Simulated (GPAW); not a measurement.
A run of GPAW 26.7.0:

The input run.py:

```python
from ase import Atoms
from ase.dft.bandgap import bandgap
from ase.io import write
from gpaw import GPAW, PW

atoms = Atoms(['Hf', 'K', 'O', 'O', 'O'],
              cell=[[4.177954, 0.0, 0.0],
                    [0.0, 4.177954, 0.0],
                    [0.0, 0.0, 4.177954]],
              scaled_positions=[[0.0, 0.0, 0.0],
                                [0.5, 0.5, 0.5],
                                [0.0, 0.0, 0.5],
                                [0.0, 0.5, 0.0],
                                [0.5, 0.0, 0.0]],
              pbc=True)

calc = GPAW(mode=PW(800),
            xc='TB09',
            kpts={'size': (6, 6, 6), 'gamma': True},
            occupations={'name': 'fermi-dirac', 'width': 0.05},
            nbands=35,
            convergence={'density': 1e-05, 'energy': 1e-05},
            eigensolver='cg',
            maxiter=150,
            txt='gpaw.txt')
atoms.calc = calc
energy = atoms.get_potential_energy()
calc.write('gs.gpw')
write('result.traj', atoms)
print('Fermi level:', round(calc.get_fermi_level(), 4), 'eV')
print(f'Gap: {bandgap(calc)[0]:.4f} eV, direct: {bandgap(calc, direct=True)[0]:.4f} eV')
```

Potentials or basis: GPAW PAW data sets for LDA (gpaw-data 1.2.1), pw.

The run is started by

```bash
$ OMP_NUM_THREADS=1 python run.py
```

Hardware: 1 thread of Arm Neoverse V2, on a shared host.

Task: Estimate the wall time of this run.

Result: Wall time 2.2 min on 1 thread of Arm Neoverse V2 (shared host), peak memory 0.41 GiB. Counts: scf iterations 29.
